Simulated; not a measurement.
# C3H3F2I: a spread of methods and bases, part 2 of 2

Gaussian basis; the settings change from run to run. The steps go on from the part before.

### Step 6. r2SCAN50/STO-3G

This run has D3(BJ) dispersion.

in.yaml reads:

```yaml
crystal:
  periodic: [false, false, false]
  atoms:
    - {symbol: F, position_ang: [-1.881254, 0.476020, 1.020952]}
    - {symbol: C, position_ang: [-1.155830, -0.274316, 0.148250]}
    - {symbol: F, position_ang: [-0.882363, -1.454191, 0.752600]}
    - {symbol: C, position_ang: [0.090192, 0.458646, -0.225669]}
    - {symbol: C, position_ang: [1.292047, -0.070230, -0.084208]}
    - {symbol: I, position_ang: [3.039948, 0.909740, -0.599204]}
    - {symbol: H, position_ang: [-1.798663, -0.481850, -0.715404]}
    - {symbol: H, position_ang: [-0.064034, 1.453065, -0.629987]}
    - {symbol: H, position_ang: [1.448557, -1.063183, 0.315571]}
basis:
  gaussian: {orbitals: STO-3G}
hamiltonian: {xc: {name: r2SCAN50}, dispersion: d3bj}
output: {forces: true}
```

Started as:

```console
dft run in.yaml --threads 4 --pin off --events-out ev --progress --plain --max-ram 10444MiB
```

The program printed:

```text
Warning: the engine holds no damping parameters fitted to this dispersion correction and functional, so the run takes those fitted to r2scan50 beside the three-body term, which d3bj leaves out (hamiltonian.dispersion, under Limitations)
Functional definition: r2SCAN50
  name "r2SCAN50"
  cite "Bursch, Neugebauer, Ehlert & Grimme, J. Chem. Phys. 156, 134105 (2022) doi:10.1063/5.0086040"
  cite "Furness, Kaplan, Ning, Perdew & Sun, J. Phys. Chem. Lett. 11, 8208 (2020) doi:10.1021/acs.jpclett.0c02405"
  cite "Furness, Kaplan, Ning, Perdew & Sun, J. Phys. Chem. Lett. 11, 9248 (2020) doi:10.1021/acs.jpclett.0c03077"
  parent r2scan
  parameter a = 0.5
  parameter k0 = 0.174
  parameter k1 = 0.065
  parameter a1 = 4.9479
  exchange = (1 - a)*r2scan_x(k0 = k0, k1 = k1, a1 = a1) + a*exact_x
  correlation = r2scan_c
694 factors; integrals over basis functions are off by at most 4.2e-5 eV
mean field evaluation 1: about -194955.6404 eV, gradient 2.8e1 eV
mean field evaluation 2: about -194957.3854 eV, gradient 1.9e1 eV
mean field evaluation 4: about -194958.3941 eV, gradient 1.3e0 eV
mean field evaluation 8: about -194958.4365 eV, gradient 6.3e-3 eV
mean field -194958.43652694 eV, -7164.5903947905 hartree, gradient 2.9e-5 eV, S^2 0.000000; 0 other end points of the search recorded, 0 dependent functions left out
the calculation of the forces begins
reference -194958.43652983 eV, -7164.5903948966 hartree; 46, 46 occupied and 9, 9 virtual orbitals, 694 factors
Total energy: -194958.51056840 eV, -7164.5931157639 hartree
Atom 0 at    -1.881254     0.476020     1.020952 Å, force    -0.920334     1.055758     1.123935 eV/Å
Atom 1 at    -1.155830    -0.274316     0.148250 Å, force    -0.790737    -0.321300     0.026073 eV/Å
Atom 2 at    -0.882363    -1.454191     0.752600 Å, force     0.545085    -1.608950     0.756968 eV/Å
Atom 3 at     0.090192     0.458646    -0.225669 Å, force     1.564946     0.459671    -0.662554 eV/Å
Atom 4 at     1.292047    -0.070230    -0.084208 Å, force     0.165429     0.606583    -0.215487 eV/Å
Atom 5 at     3.039948     0.909740    -0.599204 Å, force     0.006562    -0.012588     0.017611 eV/Å
Atom 6 at    -1.798663    -0.481850    -0.715404 Å, force    -0.333865    -0.002697    -1.132988 eV/Å
Atom 7 at    -0.064034     1.453065    -0.629987 Å, force     0.042247     0.081667    -0.026744 eV/Å
Atom 8 at     1.448557    -1.063183     0.315571 Å, force    -0.279332    -0.258144     0.113188 eV/Å
Dipole moment:    -0.116424    -0.055772    -0.161256 e Å
```

Wall time 1.6 s (4 threads of Arm Neoverse V2, shared host); peak memory 0.47 GiB.

Largest force 1.860 eV/Å, dipole 0.99 D.

### Step 7. RPBE/def2-TZVP

Options: multiplicity 3, density fitting with def2-universal-jkfit, relativity set to scalar.

in.yaml, as its differences from that of step 6:

```diff
@@ -13,4 +13,4 @@
 basis:
-  gaussian: {orbitals: STO-3G}
-hamiltonian: {xc: {name: r2SCAN50}, dispersion: d3bj}
-output: {forces: true}
+  gaussian: {orbitals: def2-TZVP, fitting: {mean_field: def2-universal-jkfit}}
+magnetization: {spin_polarized: true, initial_magnetization: 2}
+hamiltonian: {xc: {name: RPBE}, pseudopotentials: {relativity: scalar}}
```

Same command.

The program printed:

```text
Functional definition: RPBE
  name "RPBE"
  cite "Hammer, Hansen & Nørskov, Phys. Rev. B 59, 7413 (1999) doi:10.1103/PhysRevB.59.7413"
  cite "Perdew, Burke & Ernzerhof, Phys. Rev. Lett. 77, 3865 (1996) doi:10.1103/PhysRevLett.77.3865"
  parameter kappa = 0.804
  parameter beta = 0.06672455060314922
  exchange = rpbe_x(kappa = kappa, mu = beta*pi^2/3)
  correlation = pbe_c(beta = beta)
651 factors; integrals over basis functions are off by at most 1.6e0 eV
mean field evaluation 1: about -16670.6834 eV, gradient 7.4e1 eV
mean field evaluation 2: about -16308.9834 eV, gradient 2.0e2 eV
mean field evaluation 4: about -16697.6301 eV, gradient 2.2e1 eV
mean field evaluation 8: about -16700.1989 eV, gradient 3.7e0 eV
mean field evaluation 16: about -16700.3057 eV, gradient 1.4e-2 eV
mean field evaluation 32: about -16698.5973 eV, gradient 1.2e1 eV
mean field evaluation 64: about -16699.6041 eV, gradient 3.4e-1 eV
mean field -16700.30570284 eV, -613.7249147057 hartree, gradient 8.4e-6 eV, S^2 2.006845; 6 other end points of the search recorded, 0 dependent functions left out
reference -16700.30573953 eV, -613.7249160539 hartree; 33, 31 occupied and 190, 192 virtual orbitals, 651 factors
Total energy: -16700.30573953 eV, -613.7249160539 hartree
Relativity: scalar
```

It took 11 s on 4 threads of Arm Neoverse V2, shared host; peak memory 0.47 GiB.

⟨S²⟩ 2.007.

### Step 8. revPBE0/STO-3G

This run has high accuracy.

in.yaml, as its differences from that of step 7:

```diff
@@ -13,4 +13,4 @@
 basis:
-  gaussian: {orbitals: def2-TZVP, fitting: {mean_field: def2-universal-jkfit}}
-magnetization: {spin_polarized: true, initial_magnetization: 2}
-hamiltonian: {xc: {name: RPBE}, pseudopotentials: {relativity: scalar}}
+  gaussian: {orbitals: STO-3G}
+hamiltonian: {xc: {name: revPBE0}}
+accuracy: high
```

Launched as before.

The program printed:

```text
Functional definition: revPBE0
  name "revPBE0"
  cite "Zhang & Yang, Phys. Rev. Lett. 80, 890 (1998) doi:10.1103/PhysRevLett.80.890"
  cite "Adamo & Barone, J. Chem. Phys. 110, 6158 (1999) doi:10.1063/1.478522"
  cite "Perdew, Burke & Ernzerhof, Phys. Rev. Lett. 77, 3865 (1996) doi:10.1103/PhysRevLett.77.3865"
  parameter a = 0.25
  parameter kappa = 1.245
  parameter beta = 0.06672455060314922
  exchange = (1 - a)*pbe_x(kappa = kappa, mu = beta*pi^2/3) + a*exact_x
  correlation = pbe_c(beta = beta)
962 factors; integrals over basis functions are off by at most 6.4e-8 eV
mean field evaluation 1: about -194943.9500 eV, gradient 2.4e1 eV
mean field evaluation 2: about -194944.0735 eV, gradient 2.5e1 eV
mean field evaluation 4: about -194945.8019 eV, gradient 1.4e0 eV
mean field evaluation 8: about -194945.8031 eV, gradient 6.8e-3 eV
mean field evaluation 16: about -194945.8031 eV, gradient 6.1e-8 eV
mean field -194945.80314888 eV, -7164.1261267101 hartree, gradient 6.0e-8 eV, S^2 0.000000; 0 other end points of the search recorded, 0 dependent functions left out
reference -194945.80315091 eV, -7164.1261267845 hartree; 46, 46 occupied and 9, 9 virtual orbitals, 962 factors
Total energy: -194945.80315091 eV, -7164.1261267845 hartree
```

Wall time 1.4 s (4 threads of Arm Neoverse V2, shared host); peak memory 0.47 GiB.

### Step 9. B2GP-PLYP/def2-SVP

Options: multiplicity 3, atoms shaken by 0.15 Å, density fitting with def2-universal-jkfit, the search for lower states set to off.

in.yaml reads:

```yaml
crystal:
  periodic: [false, false, false]
  atoms:
    - {symbol: F, position_ang: [-1.868489, 0.141099, 1.363523]}
    - {symbol: C, position_ang: [-1.230844, -0.383888, 0.136936]}
    - {symbol: F, position_ang: [-0.913039, -1.066722, 0.869108]}
    - {symbol: C, position_ang: [-0.074765, 0.374969, 0.020727]}
    - {symbol: C, position_ang: [1.330986, -0.251388, 0.051272]}
    - {symbol: I, position_ang: [3.282515, 0.783514, -0.392861]}
    - {symbol: H, position_ang: [-1.780496, -0.426446, -0.733714]}
    - {symbol: H, position_ang: [0.105025, 1.403793, -0.772862]}
    - {symbol: H, position_ang: [1.193192, -0.877724, 0.072769]}
basis:
  gaussian: {orbitals: def2-SVP, fitting: {mean_field: def2-universal-jkfit}}
magnetization: {spin_polarized: true, initial_magnetization: 2}
hamiltonian: {xc: {name: B2GP-PLYP}}
scf: {lower_state_search: off}
```

Launched as before.

The program printed:

```text
Functional definition: B2GP-PLYP
  name "B2GP-PLYP"
  cite "Karton, Tarnopolsky, Lamère, Schatz & Martin, J. Phys. Chem. A 112, 12868 (2008) doi:10.1021/jp801805p"
  cite "Becke, Phys. Rev. A 38, 3098 (1988) doi:10.1103/PhysRevA.38.3098"
  cite "Lee, Yang & Parr, Phys. Rev. B 37, 785 (1988) doi:10.1103/PhysRevB.37.785"
  parameter a = 0.65
  parameter c = 0.36
  exchange = (1 - a)*b88_x + a*exact_x
  correlation = (1 - c)*lyp_c + c*(mp2_os + mp2_ss)
these checks for a lower state are left out or cut short: stability, starts, cluster_reference, orbital_swaps, neighbouring_geometries, increment
651 factors; integrals over basis functions are off by at most 3.4e-1 eV
mean field evaluation 1: about -16625.3031 eV, gradient 3.9e1 eV
mean field evaluation 2: about -16625.3016 eV, gradient 3.9e1 eV
mean field evaluation 4: about -16634.6497 eV, gradient 4.7e0 eV
mean field evaluation 8: about -16635.1848 eV, gradient 3.2e-1 eV
mean field evaluation 16: about -16635.1886 eV, gradient 3.3e-3 eV
mean field -16635.18861370 eV, -611.3319058178 hartree, gradient 9.5e-6 eV, S^2 2.030642; 0 other end points of the search recorded, 0 dependent functions left out
9 core orbitals not correlated: weight in the atoms' cores, before any rotation towards them, 1.000 or more for the frozen orbitals, at most 0.000 for the correlated occupied ones
reference -16635.18871889 eV, -611.3319096832 hartree; 24, 22 occupied and 78, 80 virtual orbitals, 651 factors
second order -25.88438169 eV of doubles, -0.00000000 eV of singles
Total energy: -16644.50709629 eV, -611.6743537367 hartree
Checks for a lower state left out: stability, starts, cluster_reference, orbital_swaps, neighbouring_geometries, increment
```

Wall time 1.7 s (4 threads of Arm Neoverse V2, shared host); peak memory 0.47 GiB.

⟨S²⟩ 2.031.

### Step 10. r2SCANh/def2-TZVPD

Set apart from the defaults: atoms shaken by 0.03 Å.

in.yaml reads:

```yaml
crystal:
  periodic: [false, false, false]
  atoms:
    - {symbol: F, position_ang: [-1.856826, 0.526192, 0.998303]}
    - {symbol: C, position_ang: [-1.176824, -0.280520, 0.123250]}
    - {symbol: F, position_ang: [-0.853280, -1.423500, 0.733000]}
    - {symbol: C, position_ang: [0.090151, 0.472474, -0.229391]}
    - {symbol: C, position_ang: [1.284341, -0.019879, -0.096204]}
    - {symbol: I, position_ang: [3.044080, 0.900653, -0.607145]}
    - {symbol: H, position_ang: [-1.778598, -0.523973, -0.759298]}
    - {symbol: H, position_ang: [-0.066206, 1.491501, -0.620704]}
    - {symbol: H, position_ang: [1.456325, -1.065161, 0.328254]}
basis:
  gaussian: {orbitals: def2-TZVPD}
hamiltonian: {xc: {name: r2SCANh}}
```

The command is unchanged.

The program printed:

```text
Functional definition: r2SCANh
  name "r2SCANh"
  cite "Bursch, Neugebauer, Ehlert & Grimme, J. Chem. Phys. 156, 134105 (2022) doi:10.1063/5.0086040"
  cite "Furness, Kaplan, Ning, Perdew & Sun, J. Phys. Chem. Lett. 11, 8208 (2020) doi:10.1021/acs.jpclett.0c02405"
  cite "Furness, Kaplan, Ning, Perdew & Sun, J. Phys. Chem. Lett. 11, 9248 (2020) doi:10.1021/acs.jpclett.0c03077"
  parent r2scan
  parameter a = 0.1
  parameter k0 = 0.174
  parameter k1 = 0.065
  parameter a1 = 4.9479
  exchange = (1 - a)*r2scan_x(k0 = k0, k1 = k1, a1 = a1) + a*exact_x
  correlation = r2scan_c
1486 factors; their error is unknown
mean field evaluation 1: about -16685.8610 eV, gradient 6.5e1 eV
mean field evaluation 2: about -16668.2733 eV, gradient 1.0e2 eV
mean field evaluation 4: about -16695.5535 eV, gradient 8.7e0 eV
mean field evaluation 8: about -16695.6591 eV, gradient 3.1e-1 eV
mean field evaluation 16: about -16695.7306 eV, gradient 1.9e-3 eV
mean field -16695.73057065 eV, -613.5567816987 hartree, gradient 1.6e-5 eV, S^2 0.000000; 0 other end points of the search recorded, 0 dependent functions left out
reference -16695.73058764 eV, -613.5567823233 hartree; 32, 32 occupied and 245, 245 virtual orbitals, 1486 factors
Total energy: -16695.73058764 eV, -613.5567823233 hartree
```

Run time: 8 s. Hardware: 4 threads of Arm Neoverse V2, shared host; peak memory 0.66 GiB.

### Step 11. All runs side by side

| level | charge | multiplicity | geometry | functions | energy (eV) | time |
| --- | --- | --- | --- | --- | --- | --- |
| CAM-B3LYP/x2c-TZVPPall | 0 | 1 | relaxed | 257 | -202240.644 | 28 s |
| wB97X-V/STO-3G | 0 | 1 | relaxed, point charge | 55 | -198533.314 | 15 s |
| r2SCAN/def2-TZVP | 0 | 1 | relaxed | 223 | -16702.285 | 4.6 s |
| PBE/def2-TZVPP | 0 | 1 | shaken | 247 | -16688.090 | 2.6 s |
| r2SCAN50/STO-3G | 0 | 1 | relaxed | 55 | -194958.511 | 1.6 s |
| RPBE/def2-TZVP | 0 | 3 | relaxed | 223 | -16700.306 | 11 s |
| revPBE0/STO-3G | 0 | 1 | relaxed | 55 | -194945.803 | 1.4 s |
| B2GP-PLYP/def2-SVP | 0 | 3 | shaken | 111 | -16644.507 | 1.7 s |
| r2SCANh/def2-TZVPD | 0 | 1 | shaken | 277 | -16695.731 | 8 s |

### Step 12. What came out

The summary covers parts 1 to 2.

```
                                         quantity                         value
                                             runs                             9
                                         quickest         revPBE0/STO-3G, 1.4 s
                                          slowest  CAM-B3LYP/x2c-TZVPPall, 28 s
spread of total energies, same state and geometry                   185538.4 eV
                  dipole, same state and geometry                0.99 to 1.59 D
```

What this shows: Run time spans a factor of 21, from revPBE0/STO-3G to CAM-B3LYP/x2c-TZVPPall. The jobs differ in tasks and options as well as level. The totals spread over 185538 eV; they can't be compared across methods or bases. Some of these runs are scalar-relativistic and others not, which shifts the totals of all-electron atoms past neon by several eV an atom and more; core potentials, where a basis has them, take the core out of the total altogether. At the PBE0-D4/def2-TZVP geometry and in the same state, the sound runs without point charges leave forces up to 1.86 eV/Å (r2SCAN50/STO-3G). At that geometry and state the dipole changes by 60 % between the lowest and highest value.
